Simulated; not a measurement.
A first try at a single point of In3Ga (distorted cell), using the Python package of the program (0.2.0).

Input file `in3ga.xyz`:
```text
4
Lattice="-0.02674 3.68586 3.61596 3.68737 -0.0457 3.63491 3.65818 3.67562 -0.01651" Properties=species:S:1:pos:R:3 pbc="T T T"
In    1.79091623    1.82192220    1.84338577
In    5.46550621    5.50800093    5.30647953
In    3.74237097    3.44480277    3.76905501
Ga    7.25149476    7.26958767    7.14415711
```

`scf_in3ga.py`:
```python
"""Single point of In3Ga, atoms off their sites."""

from pathlib import Path
import warnings

import dft as az
import numpy as np

params = {
    "sigma": 0.15,
    "k_density": 3.0,
    "xc": "r2scan",
    "dispersion": "d3bjatm",
}

system = az.Crystal.from_extxyz("in3ga.xyz")

# settings of the run
model = (
    system.calculation()
    .occupations(az.OccupationsMethod.FERMI_DIRAC, width=params["sigma"])
    .basis(-530)
    .kpoints(density=params["k_density"])
    .functional(params["xc"], dispersion=params["dispersion"])
    .pseudopotentials("paw")
    .populations()
    .potential()
    .bader_charges()
)
with warnings.catch_warnings(record=True) as caught:
    warnings.simplefilter("always")
    res = model.run()
print("warnings raised:", sorted(w.category.__name__ for w in caught) or "none")
r = res.report

energy = r["free_energy_ev"]
print("F of the In3Ga cell: {:.6f} eV = {:.6f} Ry = {:.6f} Ha".format(energy, energy / 13.605693, energy / 27.211386))
print("Fermi level {:.4f} eV, {} k-points, {} symmetry operations".format(r["fermi_energy_ev"], r["n_kpoints"], r["n_symmetry_ops"]))

print(model.to_yaml())

files = Path(res.write_results("tables"))
print((files / "populations.tsv").read_text())

v = res.potential()
line = v.v_es_ev.mean(axis=(0, 1))
print("planar mean of the electrostatic potential along the third grid axis (eV):")
print(np.round(line[:: max(len(line) // 12, 1)], 3))

charges = res.bader_charges()
for atom in charges.atoms:
    print(f"Bader charge {atom.symbol:2s} {atom.partial_charge_e:+.3f} e")
```

```console
$ python scf_in3ga.py
Traceback (most recent call last):
  File "scf_in3ga.py", line 32, in <module>
    res = model.run()
  ...
dft.RefusalError: invalid value for `basis.ecutwfc`: must be finite and > 0; got -530 eV
```
(Library frames cut from the traceback.)

What is wrong, and how is it mended?

The fault: the cutoff is negative. Mended:

The script, `scf_in3ga.py`:
```python
"""Single point of In3Ga, atoms off their sites."""

from pathlib import Path
import warnings

import dft as az
import numpy as np

params = {
    "sigma": 0.15,
    "cutoff": 530,
    "k_density": 3.0,
    "xc": "r2scan",
    "dispersion": "d3bjatm",
}

system = az.Crystal.from_extxyz("in3ga.xyz")

# settings of the run
model = (
    system.calculation()
    .occupations(az.OccupationsMethod.FERMI_DIRAC, width=params["sigma"])
    .basis(params["cutoff"])
    .kpoints(density=params["k_density"])
    .functional(params["xc"], dispersion=params["dispersion"])
    .pseudopotentials("paw")
    .populations()
    .potential()
    .bader_charges()
)
with warnings.catch_warnings(record=True) as caught:
    warnings.simplefilter("always")
    res = model.run()
print("warnings raised:", sorted(w.category.__name__ for w in caught) or "none")
r = res.report

energy = r["free_energy_ev"]
print("F of the In3Ga cell: {:.6f} eV = {:.6f} Ry = {:.6f} Ha".format(energy, energy / 13.605693, energy / 27.211386))
print("Fermi level {:.4f} eV, {} k-points, {} symmetry operations".format(r["fermi_energy_ev"], r["n_kpoints"], r["n_symmetry_ops"]))

print(model.to_yaml())

files = Path(res.write_results("tables"))
print((files / "populations.tsv").read_text())

v = res.potential()
line = v.v_es_ev.mean(axis=(0, 1))
print("planar mean of the electrostatic potential along the third grid axis (eV):")
print(np.round(line[:: max(len(line) // 12, 1)], 3))

charges = res.bader_charges()
for atom in charges.atoms:
    print(f"Bader charge {atom.symbol:2s} {atom.partial_charge_e:+.3f} e")
```

With that change:

```console
$ python scf_in3ga.py
warnings raised: none
F of the In3Ga cell: -20625.780860 eV = -1515.966946 Ry = -757.983473 Ha
Fermi level 9.7138 eV, 63 k-points, 1 symmetry operations
crystal:
  lattice:
    - [-0.02674, 3.68586, 3.61596]
    - [3.68737, -0.0457, 3.63491]
    - [3.65818, 3.67562, -0.01651]
  atoms:
    - { symbol: In, position: [0.2590899993142827, 0.25047999975111346, 0.2389800009565961] }
    - { symbol: In, position: [0.7395299998701382, 0.7276700004820091, 0.7659799989391395] }
    - { symbol: In, position: [0.4811399998816946, 0.5603700003393233, 0.4616900003405043] }
    - { symbol: Ga, position: [0.9903699994391467, 0.9847500009166957, 0.9969000002473377] }
basis:
  ecutwfc: 530.0
kpoints:
  mp_grid:
    kspacing: 0.3333333333333333
hamiltonian:
  xc: r2scan
  dispersion: d3bjatm
  pseudopotentials:
    kind: paw
scf:
  occupations:
    method: fermi_dirac
    width: 0.15
output:
  write_potential: true
  populations: true
  bader: true

# site	symbol	l	j	q
# orbitals = lowdin
# n_electrons = 52.000000
# spilling = 0.001789
0	In	0_5S	-	1.275869
0	In	1_5P	-	1.632913
0	In	2_4D	-	9.983000
1	In	0_5S	-	1.267061
1	In	1_5P	-	1.646742
1	In	2_4D	-	9.982564
2	In	0_5S	-	1.243302
2	In	1_5P	-	1.750083
2	In	2_4D	-	9.980926
3	Ga	0_4S	-	1.496404
3	Ga	1_4P	-	1.655468
3	Ga	2_3D	-	9.992655

planar mean of the electrostatic potential along the third grid axis (eV):
[6.433 5.668 4.779 4.56  3.682 3.512 4.583 5.406 5.631 5.748 5.505 5.007
 5.284 6.292]
Bader charge In +0.057 e
Bader charge In +0.053 e
Bader charge In -0.005 e
Bader charge Ga -0.105 e
```

Notes:
- Total energies depend on the potentials; only differences at equal settings carry meaning. A total without «per atom» is that of the cell as typed.
- Dispersion corrections can be off by several per cent in the lattices of metals, and by several GPa in the pressure at a fixed cell.
- The mesh is modest for a metal, so energies can be off by several to tens of meV an atom and pressures by half a GPa or more; differences at equal mesh fare better.
- The zero of the levels is a convention of the potentials, so an absolute Fermi energy is no work function.
- The smearing is wide enough that free energy and stress hold a thermal part of the electrons.
- The cell is a database structure, distorted on purpose.
- Timing: 76 s on 1 thread of AMD EPYC 7R43 64-Core Processor (Zen 3), with other jobs on the host, peak memory 0.74 GiB.
